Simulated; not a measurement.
# Fe8N: a trial structure relaxed

Where does Fe8N go from the start given, structure listed in a database for this formula (I4/mmm, No. 139)?

Program: an electronic-structure code. Level of theory: DFT PBE, scalar-relativistic, plane waves, PAW. These are calculated values, not measurements.

## 1. The system as given

It takes space group I4/mmm (No. 139, tetragonal). Conventional cell: a = 5.708 Å, b = 5.708 Å, c = 6.186 Å, α = 90.00°, β = 90.00°, γ = 90.00°. Fe (site symmetry -4m2) has 12 Fe at 2.54 to 2.87 Å as nearest neighbours. Around Fe (site symmetry 4mm) lie 1 N at 1.85 Å. Fe (site symmetry m2m) is surrounded by 1 N at 1.95 Å. N (site symmetry 4/mmm) has 6 Fe at 1.85 to 1.95 Å as nearest neighbours.

Structure file:

```xyz
9
Lattice="-2.8542 2.8542 3.0929 2.8542 -2.8542 3.0929 2.8542 2.8542 -3.0929" Properties=species:S:1:pos:R:3 pbc="T T T"
Fe    2.8542    0.0000    1.5465
Fe    0.0000    0.0000    1.8472
Fe    0.0000    0.0000    4.3387
Fe    1.3761    1.3761    0.0000
Fe    1.4781   -1.4781    3.0929
Fe   -1.4781    1.4781    3.0929
Fe    1.4781    1.4781    3.0929
Fe    0.0000    2.8542    1.5465
N     0.0000    0.0000    0.0000
```

## 2. Quick check of gap, pressure and forces

Contents of input.yaml:

```yaml
crystal:
  lattice:
    - [-2.854189848, 2.854189848, 3.0929361117]
    - [2.854189848, -2.854189848, 3.0929361117]
    - [2.854189848, 2.854189848, -3.0929361117]
  atoms:
    - { symbol: Fe, position: [0.25, 0.75, 0.5], spin: 4.0 }
    - { symbol: Fe, position: [0.29861277, 0.29861277, 0.0], spin: 4.0 }
    - { symbol: Fe, position: [0.70138723, 0.70138723, 0.0], spin: 4.0 }
    - { symbol: Fe, position: [0.24106817, 0.24106817, 0.48213635], spin: 4.0 }
    - { symbol: Fe, position: [0.24106817, 0.75893183, 0.0], spin: 4.0 }
    - { symbol: Fe, position: [0.75893183, 0.24106817, 0.0], spin: 4.0 }
    - { symbol: Fe, position: [0.75893183, 0.75893183, 0.51786365], spin: 4.0 }
    - { symbol: Fe, position: [0.75, 0.25, 0.5], spin: 4.0 }
    - { symbol: "N", position: [0.0, 0.0, 0.0] }
basis:
  ecutwfc: 420
kpoints:
  mp_grid: { grid: [4, 4, 4] }
hamiltonian:
  xc: pbe
scf:
  occupations: { method: gaussian, width: 0.1 }
  lower_state_search: "off"
output:
  forces: true
  stress: true
  eigenvalues: true
  populations: true
magnetization:
  spin_polarized: true
```

The run is started by

```sh
$ dft run input.yaml --threads 1 --pin off --max-ram 2560MiB --backend cpu --events-out ev --progress --plain --runs-dir out
```

Standard output:

```text
[... 46 lines left out ...]
SCF 1 converged in 16 iterations: F = -36228.113208 eV  dr2 = 3.00e-9
SCF converged after 16 iterations
Magnetization: 18.8284 μB (75.9142 up, 57.0858 down)
Absolute magnetization: 19.7927 μB (∫|ρ↑−ρ↓|, with the PAW one-centre terms)
Spin contamination: 0.3110 ħ² per cell (⟨S²⟩ above its minimum at these occupations)
Per-site moments (μB) at R_I (Å): [(2.8181580682278966, 1.0492399891976825), (1.9833081213528363, 0.7619619312919073), (1.9833081213528367, 0.761961931291907), (2.1572652094797564, 0.8027710069665003), (2.1572652094797578, 0.8027710069665004), (2.157265209479757, 0.8027710069665004), (2.1572652094797564, 0.8027710069665003), (2.8181580682278966, 1.0492399891976825), (-0.053046827498914546, 0.761961931291907)]
Free energy (F): -36228.113208 eV
Harris-Foulkes:  -36228.113208 eV  (|F-HF|=2.60e-9)
Internal energy: -36228.084241 eV  (E = F + TS)
E sigma→0 (E₀):  -36228.098725 eV
Entropy (-TS):   -0.028967 eV (-3.219 meV/atom)
Fermi energy:    17.605830 eV
--- Per-component energies (eV) ---
  E_band       = -1809.715665
  E_kinetic    = 2924.957481
  E_local      = -17369.475253  (includes V_loc(G=0)·N_el)
  E_nonlocal   = 1802.564066
  E_hartree    = 7265.694062
  E_xc         = -999.677565
  E_vxc        = -1286.202223  (∫ρ·V_xc dr)
  E_paw        = -11060.514362  (= ΣΔE_a)
  E_vpaw       = -2412.961271  (= ΣTr[D̂ρ^β])
  E_aug_tail   = 0.007053  (compensation charges beyond the density's cutoff)
  E_ewald      = -18791.639724
  E_smearing   = -0.028967  (= −TS)
  E_closure    = -0.000000  (closes the sum)
  Σ components = -36228.113208   (vs F -36228.113208, Δ=0.00e0)
--- Forces (eV/Å), atoms counted from 1 ---
  atom   1  Fe    -0.00000000    -0.00000000     0.00000000
  atom   2  Fe     0.00000000     0.00000000    -0.52134319
  atom   3  Fe     0.00000000    -0.00000000     0.52134319
  atom   4  Fe     0.02312974     0.02312974     0.00000000
  atom   5  Fe    -0.02312974     0.02312974     0.00000000
  atom   6  Fe     0.02312974    -0.02312974     0.00000000
  atom   7  Fe    -0.02312974    -0.02312974     0.00000000
  atom   8  Fe    -0.00000000     0.00000000     0.00000000
  atom   9  N     -0.00000000     0.00000000    -0.00000000
  max |Σ_I F_I| component: 3.44e-18 eV/Å
--- Stress (GPa, compression-positive) ---
       -1.774632       0.000000      -0.000000
        0.000000      -1.774632       0.000000
       -0.000000       0.000000      -1.960185
  P = ⅓ Tr σ = -1.8365 GPa (-18.365 kbar)
--- Band table (eV; the first three rows and the last of 26) ---
  k-point 0 ↑: bands = ["-70.8826", "-70.8761", "-70.7748", "-70.7512", "-70.6547", "-70.6547", "-70.6505", "-70.6477", "-37.1585", "-36.9914", "-36.9914", "-36.9786", "-36.9786", "-36.9757", "-36.9755", "-36.9034", "-36.9030", "-36.9030", "-36.7956", "-36.7860", "-36.7534", "-36.7534", "-36.6457", "-36.6266", "-36.6266", "-36.6141", "-36.5927", "-36.5907", "-36.5857", "-36.5857", "-36.5719", "-36.5719", "0.8191", "10.1462", "10.1770", "10.1770", "10.3914", "12.7759", "12.8391", "12.8424", "12.8631", "13.4564", "13.6254", "13.6254", "13.8161", "13.8161", "14.1829", "14.3183", "14.3421", "14.9162", "14.9162", "15.1727", "15.2714", "15.2714", "15.7973", "15.8001", "15.8322", "15.9985", "15.9985", "16.1544", "16.1723", "16.2798", "16.2798", "16.3040", "16.3165", "16.3651", "16.3773", "16.5787", "16.5787", "17.1390", "17.1702", "17.1702", "17.3682", "17.3682", "17.3699", "17.4277", "17.6252", "17.9990", "17.9990", "18.9015", "20.5701", "20.5701", "22.5310", "23.3657", "24.0359", "24.3370", "24.3370", "25.0590", "27.1524", "27.2948", "29.5887", "29.5887", "31.4839", "32.0371", "34.2752", "34.4653", "34.7483", "34.7483", "34.8501"]
  k-point 1 ↑: bands = ["-70.8812", "-70.8762", "-70.7735", "-70.7512", "-70.6564", "-70.6547", "-70.6521", "-70.6471", "-37.1396", "-36.9818", "-36.9736", "-36.9651", "-36.9645", "-36.9599", "-36.9563", "-36.9119", "-36.9026", "-36.8911", "-36.8180", "-36.7827", "-36.7703", "-36.7404", "-36.6509", "-36.6460", "-36.6293", "-36.6238", "-36.6101", "-36.6025", "-36.5917", "-36.5891", "-36.5840", "-36.5776", "0.8578", "9.8436", "10.2377", "10.4658", "11.2120", "12.8545", "13.0392", "13.0802", "13.1044", "13.4109", "13.6418", "13.7212", "13.9769", "13.9827", "14.2703", "14.3730", "14.4256", "14.4509", "14.7143", "14.7312", "15.1984", "15.3071", "15.3098", "15.4152", "15.4277", "15.6104", "15.6907", "15.8386", "15.8972", "15.9747", "16.0417", "16.2458", "16.2583", "16.3384", "16.3562", "16.4077", "16.5158", "16.6558", "16.6665", "16.9595", "17.0533", "17.0965", "17.3199", "17.3584", "18.0388", "18.5693", "18.7816", "19.8077", "20.3433", "21.7012", "22.3761", "24.3345", "24.4062", "24.5220", "25.8796", "26.2735", "27.3867", "27.8227", "28.1579", "28.7732", "31.6227", "32.1213", "32.2828", "32.2862", "32.4665", "33.2725", "34.5909"]
  k-point 2 ↑: bands = ["-70.8797", "-70.8762", "-70.7722", "-70.7512", "-70.6577", "-70.6547", "-70.6541", "-70.6466", "-37.1179", "-36.9677", "-36.9664", "-36.9560", "-36.9437", "-36.9340", "-36.9277", "-36.9243", "-36.9028", "-36.8734", "-36.8478", "-36.7938", "-36.7736", "-36.7213", "-36.6883", "-36.6424", "-36.6364", "-36.6316", "-36.6279", "-36.6185", "-36.6172", "-36.5869", "-36.5844", "-36.5829", "0.8957", "10.0475", "10.3018", "10.5409", "12.2275", "12.3234", "13.3677", "13.4390", "13.4764", "13.6811", "13.7441", "13.8049", "13.9720", "14.0251", "14.0414", "14.0875", "14.3367", "14.3946", "14.4058", "14.5949", "14.6374", "14.7529", "15.0570", "15.3133", "15.4392", "15.4609", "15.4612", "15.7371", "15.8503", "15.8929", "15.9835", "16.0103", "16.0652", "16.0796", "16.2417", "16.2465", "16.2528", "16.2634", "16.2811", "16.3703", "17.0309", "17.2158", "17.3419", "17.7455", "18.1121", "19.1198", "19.4168", "19.6148", "21.3537", "21.9407", "22.3408", "24.9421", "24.9526", "26.0479", "27.2922", "27.3208", "27.3457", "27.9872", "28.1235", "29.1237", "29.3224", "30.0525", "30.1455", "31.2765", "32.0200", "32.1963", "34.3182"]
  k-point 12 ↓: bands = ["-68.2173", "-68.2003", "-67.9482", "-67.9450", "-67.9450", "-67.9372", "-67.5921", "-67.5905", "-34.7066", "-34.5638", "-34.3449", "-34.3449", "-34.3384", "-34.2541", "-34.1736", "-34.1736", "-34.1347", "-34.1347", "-33.9864", "-33.9715", "-33.9686", "-33.9434", "-33.9434", "-33.9229", "-33.9229", "-33.8887", "-33.7222", "-33.7104", "-33.7104", "-33.7082", "-33.7082", "-33.6951", "0.9662", "10.7112", "10.7112", "10.7709", "13.1044", "13.5746", "13.6517", "14.6713", "14.6713", "14.8888", "15.5940", "15.5940", "15.6320", "15.6577", "15.6577", "16.1398", "16.3423", "16.8187", "17.0458", "17.0989", "17.0989", "17.1326", "17.1339", "17.3744", "17.3744", "17.5568", "17.5568", "17.5919", "17.5919", "17.8525", "18.0549", "18.0568", "18.2686", "18.3179", "18.3749", "18.3749", "18.7584", "19.1499", "19.1727", "19.3473", "19.3595", "19.3838", "19.4584", "19.6187", "19.6187", "19.9636", "21.4227", "21.4227", "21.5973", "22.8248", "25.9395", "25.9395", "26.3166", "27.2792", "27.5862", "27.5862", "28.4995", "29.9615", "31.5150", "31.5150", "32.3551", "33.2453", "33.4016", "33.7237", "33.7237", "33.9040", "33.9040"]
--- Löwdin populations: 9 sites ---
  site symbol       q [e]    m [muB]
     0     Fe     15.6759     2.8607
     1     Fe     15.6997     2.1881
     2     Fe     15.6997     2.1881
     3     Fe     15.7022     2.3206
     4     Fe     15.7022     2.3206
     5     Fe     15.7022     2.3206
     6     Fe     15.7022     2.3206
     7     Fe     15.6759     2.8607
     8      N      5.7307    -0.0501
  spilling = 0.012853 (of n_electrons = 133.000000)
```

It took 32 s on 1 thread of Arm Neoverse V1, shared host; peak memory 0.51 GiB.

Per atom:

```csv
atom,moment in the atom's sphere (μB),Löwdin electrons
Fe1,2.82,15.68
Fe2,1.98,15.70
Fe3,1.98,15.70
Fe4,2.16,15.70
Fe5,2.16,15.70
Fe6,2.16,15.70
Fe7,2.16,15.70
Fe8,2.82,15.68
N9,-0.05,5.73
```

The Löwdin counts miss 1.71 of the 133 electrons, which the atomic orbitals do not span, so they are no charges.

The probe gives pressure -1.8 GPa, largest force 0.52 eV/Å, gap on this mesh none (metal). With stress or forces this large, a rough relaxation on a coarse mesh goes ahead of the careful one.

[end of part 1 of 3]
